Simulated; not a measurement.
**Al: a strain scan**

Aim: for Al, strain the cell along the Voigt pattern (0, 0, 0, 0, 1, 0).

Method: DFT PBE+D3(BJ), scalar-relativistic, plane waves, PAW.

## Step 1: The system as given

The structure is hexagonal, space group P6_3/mmc (No. 194). The conventional cell has a = 2.812 Å, b = 2.812 Å, c = 4.867 Å, α = 90.00°, β = 90.00°, γ = 120.00°. Al (site symmetry -6m2) has 12 Al at 2.81 to 2.93 Å as nearest neighbours.

Coordinates:

```xyz
2
Lattice="2.8125 0.0000 0.0000 -1.4062 2.4357 0.0000 0.0000 0.0000 4.8669" Properties=species:S:1:pos:R:3 pbc="T T T"
Al    1.4062    0.8119    3.6501
Al    0.0000    1.6238    1.2167
```

The structure comes from the Materials Project (structure only).

## Step 2: Probe: one point at the start

File input.yaml:

```yaml
crystal:
  lattice:
    - [2.8124553515, 0.0, 0.0]
    - [-1.4062276757, 2.4356577814, 0.0]
    - [0.0, 0.0, 4.86685]
  atoms:
    - { symbol: Al, position: [0.66666667, 0.33333333, 0.75] }
    - { symbol: Al, position: [0.33333333, 0.66666667, 0.25] }
basis:
  ecutwfc: 420
kpoints:
  mp_grid: { grid: [6, 6, 4] }
hamiltonian:
  xc: pbe
  dispersion: d3bj
scf:
  occupations: { method: gaussian, width: 0.1 }
output:
  forces: true
  stress: true
  eigenvalues: true
```

On the command line:

```bash
$ dft run input.yaml --threads 1 --pin off --max-ram 2560MiB --backend cpu --events-out ev --progress --plain --runs-dir out
```

What it wrote:

```text
Warning: RAYON_NUM_THREADS=1 ignored (pool sized by the plan → 1); use --threads N
Engine: dft, x86_64-unknown-linux-gnu
Pseudopotentials: kind: paw
Pseudopotential: Al, paw, valence charge 3, recommended cutoff 420 eV (normal), Al.paw
Functional definition: PBE
  parameter kappa = 0.804
  parameter beta = 0.06672455060314922
  exchange = pbe_x(kappa = kappa, mu = beta*pi^2/3)
  correlation = pbe_c(beta = beta)
Crystal: 2 atoms, lattice volume = 33.339 Å³
Basis set: ecut = 420 eV, 665 PW (Γ), exchange–correlation on 40×40×72 points (8 copies of the dense FFT grid, shifted against one another)
Bands: 7, of which v1, the nominal top of the filled ones, is band 3 counted from 1 (2 counted from 0)
Symmetry: 24 space group operations
Space group: P63/mmc (ITA 194), of the structure as read, at distance tolerance 3.2e-5 Å
k-points: 21 of 144
Non-local potential: Al, projectors of the file, l = 0: 2, l = 1: 2, l = 2: 1
PAW form: soft (Blöchl's): semilocal exchange-correlation on the pseudo side does not see the compensation charge
PAW one-centre angular grid: Al, 110 points (default); XC on 64 Gauss nodes
Initial density: superposition of atomic densities (neutral atoms: chi_scale 0, normalization atom), corrected by the library's trained network
Initial wavefunctions: pseudopotential atomic-orbital guess
Functional: x = pbe(κ = 0.804, μ = 0.2195149727645171), c = pbe(β = 0.06672455060314922)
SCF iter   1: F=—  HF=-1075.619516 eV  |F-HF|=—  |Δ(HF+E_count)|=         —  Δρ=1.74e-3  dr2=1.21e-3  ethr=1.77e-3  ⟨swp⟩=5.5  Hψ=1288  notcnv=0
preconditioner: auto → none  [metal: Δε(μ)=0.074 eV  Ē_g=9.021 eV  σ=0.100 eV  W_gap=0.39  n_scr=2 (ndim 8)  ℏωp=15.8 eV  f_vac=0.000  D(μ)=1.23/eV (n_scr^D=10)  sad-step TF]
SCF iter   2: F=—  HF=-1075.619350 eV  |F-HF|=—  |Δ(HF+E_count)|=   1.66e-4  Δρ=1.07e-3  dr2=4.60e-4  ethr=2.01e-5  ⟨swp⟩=1.1  Hψ=317  notcnv=0
SCF iter   3: F=—  HF=-1075.619214 eV  |F-HF|=—  |Δ(HF+E_count)|=   1.36e-4  Δρ=4.82e-5  dr2=7.54e-7  ethr=7.67e-6  ⟨swp⟩=1.4  Hψ=161  notcnv=0
SCF iter   4: F=—  HF=-1075.619206 eV  |F-HF|=—  |Δ(HF+E_count)|=   8.07e-6  Δρ=9.49e-6  dr2=1.00e-8  ethr=1.26e-8  ⟨swp⟩=2.2  Hψ=206  notcnv=0
iter 5 did not close the SCF: its close was put off for the readings that it lacked (scf_convergence_deferred on its scf_iter line)
SCF iter   5: F=-1075.619206 eV  HF=-1075.619206 eV  |F-HF|=7.07e-11  |Δ(HF+E_count)|=   2.04e-8  Δρ=1.02e-6  dr2=3.19e-10  ethr=1.67e-10  ⟨swp⟩=2.1  Hψ=206  notcnv=0
SCF iter   6: F=-1075.619206 eV  HF=-1075.619206 eV  |F-HF|=6.82e-13  |Δ(HF+E_count)|=  5.32e-11  Δρ=9.16e-8  dr2=1.80e-12  ethr=5.32e-12  ⟨swp⟩=1.7  Hψ=545  notcnv=0
SCF 1 converged in 6 iterations: F = -1075.619206 eV  dr2 = 1.80e-12
SCF converged after 6 iterations
Free energy (F): -1075.619206 eV
Harris-Foulkes:  -1075.619206 eV  (|F-HF|=6.82e-13)
Internal energy: -1075.613053 eV  (E = F + TS)
E sigma→0 (E₀):  -1075.616129 eV
Entropy (-TS):   -0.006153 eV (-3.077 meV/atom)
Fermi energy:    7.708650 eV
--- Per-component energies (eV) ---
  E_band       = 20.658905
  E_kinetic    = 45.153176
  E_local      = 19.249251  (includes V_loc(G=0)·N_el)
  E_nonlocal   = 20.928394
  E_hartree    = 0.203997
  E_xc         = -79.362110
  E_vxc        = -57.756222  (∫ρ·V_xc dr)
  E_paw        = -934.665517  (= ΣΔE_a)
  E_vpaw       = -7.323682  (= ΣTr[D̂ρ^β])
  E_aug_tail   = -0.000004  (compensation charges beyond the density's cutoff)
  E_ewald      = -146.454395
  E_disp       = -0.665844  (pairwise vdW)
  E_smearing   = -0.006153  (= −TS)
  E_closure    = 0.000000  (closes the sum)
  Σ components = -1075.619206   (vs F -1075.619206, Δ=0.00e0)
--- Forces (eV/Å), atoms counted from 1 ---
  atom   1  Al     0.00000000     0.00000000    -0.00000000
  atom   2  Al    -0.00000000    -0.00000000     0.00000000
  max |Σ_I F_I| component: 4.63e-18 eV/Å
--- Stress (GPa, compression-positive) ---
       -1.609066      -0.000000      -0.000000
       -0.000000      -1.609066      -0.000000
       -0.000000      -0.000000      -4.369463
  P = ⅓ Tr σ = -2.5292 GPa (-25.292 kbar)
--- Band table (eV; the first three rows and the last of 21) ---
  k-point 0: bands = ["-3.2250", "2.7666", "3.0161", "18.9138", "19.2502", "19.2502", "19.4306"]
  k-point 1: bands = ["-2.8354", "0.2432", "6.2324", "14.7440", "19.5391", "19.5391", "19.7408"]
  k-point 2: bands = ["-1.6732", "-1.6732", "10.2152", "10.2152", "20.2305", "20.2305", "20.2305"]
  k-point 20: bands = ["5.6952", "5.6952", "6.3580", "6.3580", "7.1027", "7.1027", "17.0515"]
```

Wall time 0.84 s (1 thread of Intel Xeon at 2.70GHz, shared host); peak memory 0.28 GiB.

The cell is taken as given, not relaxed at this level.

## Step 3: The undisturbed cell

File input.yaml:

```yaml
crystal:
  lattice:
    - [2.8124553515, 0.0, 0.0]
    - [-1.4062276757, 2.4356577814, 0.0]
    - [0.0, 0.0, 4.86685]
  atoms:
    - { symbol: Al, position: [0.6666666667, 0.3333333333, 0.75] }
    - { symbol: Al, position: [0.3333333333, 0.6666666667, 0.25] }
basis:
  ecutwfc: 420
kpoints:
  mp_grid: { grid: [18, 18, 10] }
hamiltonian:
  xc: pbe
  dispersion: d3bj
scf:
  occupations: { method: fermi_dirac, width: 0.4 }
output:
  forces: true
  stress: true
  eigenvalues: true
```

On the command line:

```bash
$ dft run input.yaml --threads 1 --pin off --max-ram 2560MiB --backend cpu --events-out ev --progress --plain --runs-dir out
```

What it wrote:

```text
Warning: RAYON_NUM_THREADS=1 ignored (pool sized by the plan → 1); use --threads N
band count auto-derived: 8 (N_el = 6.0; filled up to band 3; 7 by the electrons, moments and atoms)
[... 8 set-up lines as earlier in the session ...]
Crystal: 2 atoms, lattice volume = 33.339 Å³
Basis set: ecut = 420 eV, 665 PW (Γ), exchange–correlation on 40×40×72 points (8 copies of the dense FFT grid, shifted against one another)
Bands: 8, of which v1, the nominal top of the filled ones, is band 3 counted from 1 (2 counted from 0)
[... 2 set-up lines as earlier in the session ...]
k-points: 222 of 3240
[... 6 set-up lines as earlier in the session ...]
SCF iter   1: F=—  HF=-1075.820105 eV  |F-HF|=—  |Δ(HF+E_count)|=         —  Δρ=1.53e-3  dr2=8.97e-4  ethr=1.77e-3  ⟨swp⟩=5.2  Hψ=13003  notcnv=0
preconditioner: auto → none  [metal: Δε(μ)=0.011 eV  Ē_g=9.741 eV  σ=0.400 eV  W_gap=0.01  n_scr=2 (ndim 8)  ℏωp=15.8 eV  f_vac=0.000  D(μ)=0.84/eV (n_scr^D=2)  sad-step TF]
SCF iter   2: F=—  HF=-1075.820043 eV  |F-HF|=—  |Δ(HF+E_count)|=   6.20e-5  Δρ=9.30e-4  dr2=3.41e-4  ethr=1.50e-5  ⟨swp⟩=1.2  Hψ=3629  notcnv=0
SCF iter   3: F=—  HF=-1075.819966 eV  |F-HF|=—  |Δ(HF+E_count)|=   7.69e-5  Δρ=5.12e-5  dr2=9.54e-7  ethr=5.68e-6  ⟨swp⟩=1.2  Hψ=1866  notcnv=0
SCF iter   4: F=—  HF=-1075.819957 eV  |F-HF|=—  |Δ(HF+E_count)|=   8.65e-6  Δρ=1.56e-5  dr2=4.68e-8  ethr=1.59e-8  ⟨swp⟩=2.4  Hψ=2500  notcnv=0
iter 5 did not close the SCF: its close was put off for the readings that it lacked (scf_convergence_deferred on its scf_iter line)
SCF iter   5: F=-1075.819957 eV  HF=-1075.819957 eV  |F-HF|=6.28e-10  |Δ(HF+E_count)|=   5.12e-8  Δρ=1.88e-6  dr2=1.45e-9  ethr=7.79e-10  ⟨swp⟩=2.0  Hψ=2518  notcnv=0
SCF iter   6: F=-1075.819957 eV  HF=-1075.819957 eV  |F-HF|=1.30e-11  |Δ(HF+E_count)|=  5.16e-10  Δρ=2.83e-7  dr2=3.04e-11  ethr=2.41e-11  ⟨swp⟩=2.0  Hψ=5349  notcnv=0
SCF 1 converged in 6 iterations: F = -1075.819957 eV  dr2 = 3.04e-11
SCF converged after 6 iterations
Free energy (F): -1075.819957 eV
Harris-Foulkes:  -1075.819957 eV  (|F-HF|=1.30e-11)
Internal energy: -1075.376743 eV  (E = F + TS)
E sigma→0 (E₀):  -1075.598350 eV
Entropy (-TS):   -0.443215 eV (-221.607 meV/atom)
Fermi energy:    7.807122 eV
--- Per-component energies (eV) ---
  E_band       = 20.901117
  E_kinetic    = 45.463639
  E_local      = 19.301271  (includes V_loc(G=0)·N_el)
  E_nonlocal   = 20.769711
  E_hartree    = 0.212061
  E_xc         = -79.345027
  E_vxc        = -57.745552  (∫ρ·V_xc dr)
  E_paw        = -934.658155  (= ΣΔE_a)
  E_vpaw       = -7.312071  (= ΣTr[D̂ρ^β])
  E_aug_tail   = -0.000004  (compensation charges beyond the density's cutoff)
  E_ewald      = -146.454395
  E_disp       = -0.665844  (pairwise vdW)
  E_smearing   = -0.443215  (= −TS)
  E_closure    = 0.000000  (closes the sum)
  Σ components = -1075.819957   (vs F -1075.819957, Δ=0.00e0)
--- Forces (eV/Å), atoms counted from 1 ---
  atom   1  Al     0.00000000     0.00000000    -0.00000000
  atom   2  Al    -0.00000000    -0.00000000     0.00000000
  max |Σ_I F_I| component: 6.94e-18 eV/Å
--- Stress (GPa, compression-positive) ---
       -1.520396      -0.000000      -0.000000
       -0.000000      -1.520396      -0.000000
       -0.000000      -0.000000      -4.254317
  P = ⅓ Tr σ = -2.4317 GPa (-24.317 kbar)
--- Band table (eV; the first three rows and the last of 222) ---
  k-point 0: bands = ["-3.2240", "2.7708", "3.0137", "18.9142", "19.2512", "19.2512", "19.4328", "19.4328"]
  k-point 1: bands = ["-3.1616", "1.7426", "4.1529", "17.5695", "19.2980", "19.2980", "19.4836", "19.4836"]
  k-point 2: bands = ["-2.9746", "0.7155", "5.5127", "15.6924", "19.4373", "19.4373", "19.6337", "19.6337"]
  k-point 221: bands = ["5.6974", "5.6974", "6.3596", "6.3596", "7.1012", "7.1012", "17.0512", "17.0512"]
```

Run time: 4 s. Hardware: 1 thread of Intel Xeon at 2.70GHz, shared host; peak memory 0.35 GiB.

Reference values: F = -1075.8200 eV; pressure -2.43 GPa; largest force 0.000 eV/Å; gap on the mesh none (metal).

## Step 4: Setting up a strain scan

The cell is strained by ε times the Voigt pattern (0, 0, 0, 0, 1, 0) (xx, yy, zz, yz, xz, xy; engineering shear), with fractional coordinates fixed (clamped ions). The stress on the pattern is the sum of the stress components weighted by it, tension positive.

## Step 5: At ε = -0.1000

Edit input.yaml of step 3 so:

```diff
@@ -2,5 +2,5 @@
   lattice:
-    - [2.8124553515, 0.0, 0.0]
-    - [-1.4062276757, 2.4356577814, 0.0]
-    - [0.0, 0.0, 4.86685]
+    - [2.8124553515, 0.0, -0.1406227676]
+    - [-1.4062276757, 2.4356577814, 0.0703113838]
+    - [-0.2433425, 0.0, 4.86685]
   atoms:
```

On the command line:

```bash
$ dft run input.yaml --threads 1 --pin off --max-ram 2560MiB --backend cpu --events-out ev --progress --plain --runs-dir out
```

What it wrote:

```text
Warning: RAYON_NUM_THREADS=1 ignored (pool sized by the plan → 1); use --threads N
band count auto-derived: 8 (N_el = 6.0; filled up to band 3; 7 by the electrons, moments and atoms)
[... 8 set-up lines as earlier in the session ...]
Crystal: 2 atoms, lattice volume = 33.255 Å³
Basis set: ecut = 420 eV, 649 PW (Γ), exchange–correlation on 40×40×72 points (8 copies of the dense FFT grid, shifted against one another)
Bands: 8, of which v1, the nominal top of the filled ones, is band 3 counted from 1 (2 counted from 0)
Symmetry: 4 space group operations
Space group: C2/c (ITA 15), of the structure as read, at distance tolerance 3.2e-5 Å
k-points: 866 of 3240
[... 6 set-up lines as earlier in the session ...]
SCF iter   1: F=—  HF=-1075.813492 eV  |F-HF|=—  |Δ(HF+E_count)|=         —  Δρ=1.38e-3  dr2=6.90e-4  ethr=1.77e-3  ⟨swp⟩=5.1  Hψ=50146  notcnv=0
preconditioner: auto → none  [metal: Δε(μ)=0.004 eV  Ē_g=9.758 eV  σ=0.400 eV  W_gap=0.00  n_scr=2 (ndim 8)  ℏωp=15.8 eV  f_vac=0.000  D(μ)=0.83/eV (n_scr^D=2)  sad-step TF]
SCF iter   2: F=—  HF=-1075.813510 eV  |F-HF|=—  |Δ(HF+E_count)|=   1.76e-5  Δρ=8.43e-4  dr2=2.63e-4  ethr=1.15e-5  ⟨swp⟩=1.4  Hψ=14410  notcnv=0
SCF iter   3: F=—  HF=-1075.813465 eV  |F-HF|=—  |Δ(HF+E_count)|=   4.46e-5  Δρ=4.29e-5  dr2=5.93e-7  ethr=4.39e-6  ⟨swp⟩=1.1  Hψ=7092  notcnv=0
SCF iter   4: F=—  HF=-1075.813455 eV  |F-HF|=—  |Δ(HF+E_count)|=   1.02e-5  Δρ=1.19e-5  dr2=2.33e-8  ethr=9.88e-9  ⟨swp⟩=2.4  Hψ=9930  notcnv=0
iter 5 did not close the SCF: its close was put off for the readings that it lacked (scf_convergence_deferred on its scf_iter line)
SCF iter   5: F=-1075.813455 eV  HF=-1075.813455 eV  |F-HF|=2.44e-10  |Δ(HF+E_count)|=   3.57e-8  Δρ=1.15e-6  dr2=5.15e-10  ethr=3.88e-10  ⟨swp⟩=2.0  Hψ=9993  notcnv=0
SCF iter   6: F=-1075.813455 eV  HF=-1075.813455 eV  |F-HF|=6.82e-12  |Δ(HF+E_count)|=  2.06e-10  Δρ=2.00e-7  dr2=1.44e-11  ethr=8.58e-12  ⟨swp⟩=1.1  Hψ=19240  notcnv=0
SCF 1 converged in 6 iterations: F = -1075.813455 eV  dr2 = 1.44e-11
SCF converged after 6 iterations
Free energy (F): -1075.813455 eV
Harris-Foulkes:  -1075.813455 eV  (|F-HF|=6.82e-12)
Internal energy: -1075.374759 eV  (E = F + TS)
E sigma→0 (E₀):  -1075.594107 eV
Entropy (-TS):   -0.438696 eV (-219.348 meV/atom)
Fermi energy:    7.825435 eV
--- Per-component energies (eV) ---
  E_band       = 20.989022
  E_kinetic    = 45.571386
  E_local      = 19.298695  (includes V_loc(G=0)·N_el)
  E_nonlocal   = 20.813276
  E_hartree    = 0.220258
  E_xc         = -79.386453
  E_vxc        = -57.798997  (∫ρ·V_xc dr)
  E_paw        = -934.685746  (= ΣΔE_a)
  E_vpaw       = -7.335851  (= ΣTr[D̂ρ^β])
  E_aug_tail   = -0.000004  (compensation charges beyond the density's cutoff)
  E_ewald      = -146.538548
  E_disp       = -0.667622  (pairwise vdW)
  E_smearing   = -0.438696  (= −TS)
  E_closure    = 0.000000  (closes the sum)
  Σ components = -1075.813455   (vs F -1075.813455, Δ=0.00e0)
--- Forces (eV/Å), atoms counted from 1 ---
  atom   1  Al    -0.00000000    -0.06005195     0.00000000
  atom   2  Al     0.00000000     0.06005195    -0.00000000
  max |Σ_I F_I| component: 0.00e0 eV/Å
--- Stress (GPa, compression-positive) ---
       -1.251351      -0.000000       0.887288
       -0.000000      -1.359792      -0.000000
        0.887288      -0.000000      -3.359012
  P = ⅓ Tr σ = -1.9901 GPa (-19.901 kbar)
--- Band table (eV; the first three rows and the last of 866) ---
  k-point 0: bands = ["-3.2156", "2.8448", "3.0428", "18.9477", "19.3193", "19.3911", "19.4678", "19.5436"]
  k-point 1: bands = ["-3.1527", "1.7885", "4.2105", "17.6675", "19.3201", "19.3712", "19.5774", "19.6185"]
  k-point 2: bands = ["-2.9643", "0.7532", "5.5799", "15.8004", "19.3887", "19.4145", "19.8008", "19.8147"]
  k-point 865: bands = ["1.5974", "5.3154", "6.6751", "7.8720", "9.9740", "12.4655", "12.7400", "14.1163"]
```

It took 12 s on 1 thread of Intel Xeon at 2.70GHz, shared host; peak memory 0.54 GiB.

## Step 6: ε = 0.0750

Edit input.yaml of step 5 so:

```diff
@@ -2,5 +2,5 @@
   lattice:
-    - [2.8124553515, 0.0, -0.1406227676]
-    - [-1.4062276757, 2.4356577814, 0.0703113838]
-    - [-0.2433425, 0.0, 4.86685]
+    - [2.8124553515, 0.0, 0.1054670757]
+    - [-1.4062276757, 2.4356577814, -0.0527335378]
+    - [0.182506875, 0.0, 4.86685]
   atoms:
```

On the command line:

```bash
$ dft run input.yaml --threads 1 --pin off --max-ram 2560MiB --backend cpu --events-out ev --progress --plain --runs-dir out
```

What it wrote:

```text
[... 30 lines left out ...]
SCF 1 converged in 6 iterations: F = -1075.816679 eV  dr2 = 1.78e-11
SCF converged after 6 iterations
Free energy (F): -1075.816679 eV
Harris-Foulkes:  -1075.816679 eV  (|F-HF|=8.19e-12)
Internal energy: -1075.376098 eV  (E = F + TS)
E sigma→0 (E₀):  -1075.596388 eV
Entropy (-TS):   -0.440581 eV (-220.291 meV/atom)
Fermi energy:    7.816929 eV
--- Per-component energies (eV) ---
  E_band       = 20.950163
  E_kinetic    = 45.524310
  E_local      = 19.299727  (includes V_loc(G=0)·N_el)
  E_nonlocal   = 20.793952
  E_hartree    = 0.216667
  E_xc         = -79.368292
  E_vxc        = -57.775617  (∫ρ·V_xc dr)
  E_paw        = -934.673804  (= ΣΔE_a)
  E_vpaw       = -7.325540  (= ΣTr[D̂ρ^β])
  E_aug_tail   = -0.000004  (compensation charges beyond the density's cutoff)
  E_ewald      = -146.501811
  E_disp       = -0.666843  (pairwise vdW)
  E_smearing   = -0.440581  (= −TS)
  E_closure    = 0.000000  (closes the sum)
  Σ components = -1075.816679   (vs F -1075.816679, Δ=0.00e0)
--- Forces (eV/Å), atoms counted from 1 ---
  atom   1  Al    -0.00000000    -0.03416707    -0.00000000
  atom   2  Al     0.00000000     0.03416707     0.00000000
  max |Σ_I F_I| component: 0.00e0 eV/Å
--- Stress (GPa, compression-positive) ---
       -1.367077       0.000000      -0.578919
        0.000000      -1.439112       0.000000
       -0.578919       0.000000      -3.749292
  P = ⅓ Tr σ = -2.1852 GPa (-21.852 kbar)
--- Band table (eV; the first three rows and the last of 866) ---
  k-point 0: bands = ["-3.2193", "2.8124", "3.0300", "18.9374", "19.2859", "19.3295", "19.4526", "19.4948"]
  k-point 1: bands = ["-3.1566", "1.7685", "4.1852", "17.6255", "19.3072", "19.3415", "19.5342", "19.5626"]
  k-point 2: bands = ["-2.9688", "0.7367", "5.5504", "15.7533", "19.3989", "19.4172", "19.7354", "19.7470"]
  k-point 865: bands = ["1.3979", "6.3266", "7.2619", "7.6988", "8.4635", "10.9993", "12.1781", "14.8887"]
```

It took 13 s on 1 thread of Intel Xeon at 2.70GHz, shared host; peak memory 0.54 GiB.

## Step 7: At ε = -0.0500

Edit input.yaml of step 6 so:

```diff
@@ -2,5 +2,5 @@
   lattice:
-    - [2.8124553515, 0.0, 0.1054670757]
-    - [-1.4062276757, 2.4356577814, -0.0527335378]
-    - [0.182506875, 0.0, 4.86685]
+    - [2.8124553515, 0.0, -0.0703113838]
+    - [-1.4062276757, 2.4356577814, 0.0351556919]
+    - [-0.12167125, 0.0, 4.86685]
   atoms:
```

On the command line:

```bash
$ dft run input.yaml --threads 1 --pin off --max-ram 2560MiB --backend cpu --events-out ev --progress --plain --runs-dir out
```

What it wrote:

```text
Warning: RAYON_NUM_THREADS=1 ignored (pool sized by the plan → 1); use --threads N
band count auto-derived: 8 (N_el = 6.0; filled up to band 3; 7 by the electrons, moments and atoms)
[... 8 set-up lines as earlier in the session ...]
Crystal: 2 atoms, lattice volume = 33.318 Å³
Basis set: ecut = 420 eV, 663 PW (Γ), exchange–correlation on 40×40×72 points (8 copies of the dense FFT grid, shifted against one another)
Bands: 8, of which v1, the nominal top of the filled ones, is band 3 counted from 1 (2 counted from 0)
[... 2 set-up lines as earlier in the session ...]
k-points: 866 of 3240
[... 6 set-up lines as earlier in the session ...]
SCF iter   1: F=—  HF=-1075.818736 eV  |F-HF|=—  |Δ(HF+E_count)|=         —  Δρ=1.48e-3  dr2=8.30e-4  ethr=1.77e-3  ⟨swp⟩=5.2  Hψ=50215  notcnv=0
preconditioner: auto → none  [metal: Δε(μ)=0.002 eV  Ē_g=9.747 eV  σ=0.400 eV  W_gap=0.00  n_scr=2 (ndim 8)  ℏωp=15.8 eV  f_vac=0.000  D(μ)=0.84/eV (n_scr^D=2)  sad-step TF]
SCF iter   2: F=—  HF=-1075.818698 eV  |F-HF|=—  |Δ(HF+E_count)|=   3.79e-5  Δρ=9.01e-4  dr2=3.16e-4  ethr=1.38e-5  ⟨swp⟩=1.2  Hψ=14214  notcnv=0
SCF iter   3: F=—  HF=-1075.818631 eV  |F-HF|=—  |Δ(HF+E_count)|=   6.71e-5  Δρ=4.70e-5  dr2=7.67e-7  ethr=5.26e-6  ⟨swp⟩=1.1  Hψ=7157  notcnv=0
SCF iter   4: F=—  HF=-1075.818622 eV  |F-HF|=—  |Δ(HF+E_count)|=   8.99e-6  Δρ=1.37e-5  dr2=3.30e-8  ethr=1.28e-8  ⟨swp⟩=2.4  Hψ=9803  notcnv=0
iter 5 did not close the SCF: its close was put off for the readings that it lacked (scf_convergence_deferred on its scf_iter line)
SCF iter   5: F=-1075.818622 eV  HF=-1075.818622 eV  |F-HF|=4.31e-10  |Δ(HF+E_count)|=   4.46e-8  Δρ=1.54e-6  dr2=9.64e-10  ethr=5.50e-10  ⟨swp⟩=2.0  Hψ=10001  notcnv=0
SCF iter   6: F=-1075.818622 eV  HF=-1075.818622 eV  |F-HF|=9.32e-12  |Δ(HF+E_count)|=  3.58e-10  Δρ=2.37e-7  dr2=2.10e-11  ethr=1.61e-11  ⟨swp⟩=1.4  Hψ=19386  notcnv=0
SCF 1 converged in 6 iterations: F = -1075.818622 eV  dr2 = 2.10e-11
SCF converged after 6 iterations
Free energy (F): -1075.818622 eV
Harris-Foulkes:  -1075.818622 eV  (|F-HF|=9.32e-12)
Internal energy: -1075.376587 eV  (E = F + TS)
E sigma→0 (E₀):  -1075.597604 eV
Entropy (-TS):   -0.442035 eV (-221.018 meV/atom)
Fermi energy:    7.811337 eV
--- Per-component energies (eV) ---
  E_band       = 20.922807
  E_kinetic    = 45.490657
  E_local      = 19.300552  (includes V_loc(G=0)·N_el)
  E_nonlocal   = 20.780391
  E_hartree    = 0.214107
  E_xc         = -79.355354
  E_vxc        = -57.758914  (∫ρ·V_xc dr)
  E_paw        = -934.665154  (= ΣΔE_a)
  E_vpaw       = -7.318089  (= ΣTr[D̂ρ^β])
  E_aug_tail   = -0.000004  (compensation charges beyond the density's cutoff)
  E_ewald      = -146.475494
  E_disp       = -0.666288  (pairwise vdW)
  E_smearing   = -0.442035  (= −TS)
  E_closure    = 0.000000  (closes the sum)
  Σ components = -1075.818622   (vs F -1075.818622, Δ=0.00e0)
--- Forces (eV/Å), atoms counted from 1 ---
  atom   1  Al    -0.00000000    -0.01530293     0.00000000
  atom   2  Al     0.00000000     0.01530293     0.00000000
  max |Σ_I F_I| component: 0.00e0 eV/Å
--- Stress (GPa, compression-positive) ---
       -1.451969      -0.000000       0.343600
       -0.000000      -1.486622      -0.000000
        0.343600      -0.000000      -4.029504
  P = ⅓ Tr σ = -2.3227 GPa (-23.227 kbar)
--- Band table (eV; the first three rows and the last of 866) ---
  k-point 0: bands = ["-3.2219", "2.7893", "3.0209", "18.9260", "19.2654", "19.2859", "19.4417", "19.4603"]
  k-point 1: bands = ["-3.1594", "1.7541", "4.1672", "17.5947", "19.3006", "19.3180", "19.5054", "19.5201"]
  k-point 2: bands = ["-2.9720", "0.7249", "5.5294", "15.7195", "19.4143", "19.4245", "19.6827", "19.6900"]
  k-point 865: bands = ["1.5137", "5.6505", "6.7565", "7.8945", "9.3575", "12.0660", "12.8846", "13.8980"]
```

Wall time 11 s (1 thread of Intel Xeon at 2.70GHz, shared host); peak memory 0.54 GiB.

(Part 1 of 2 ends here.)
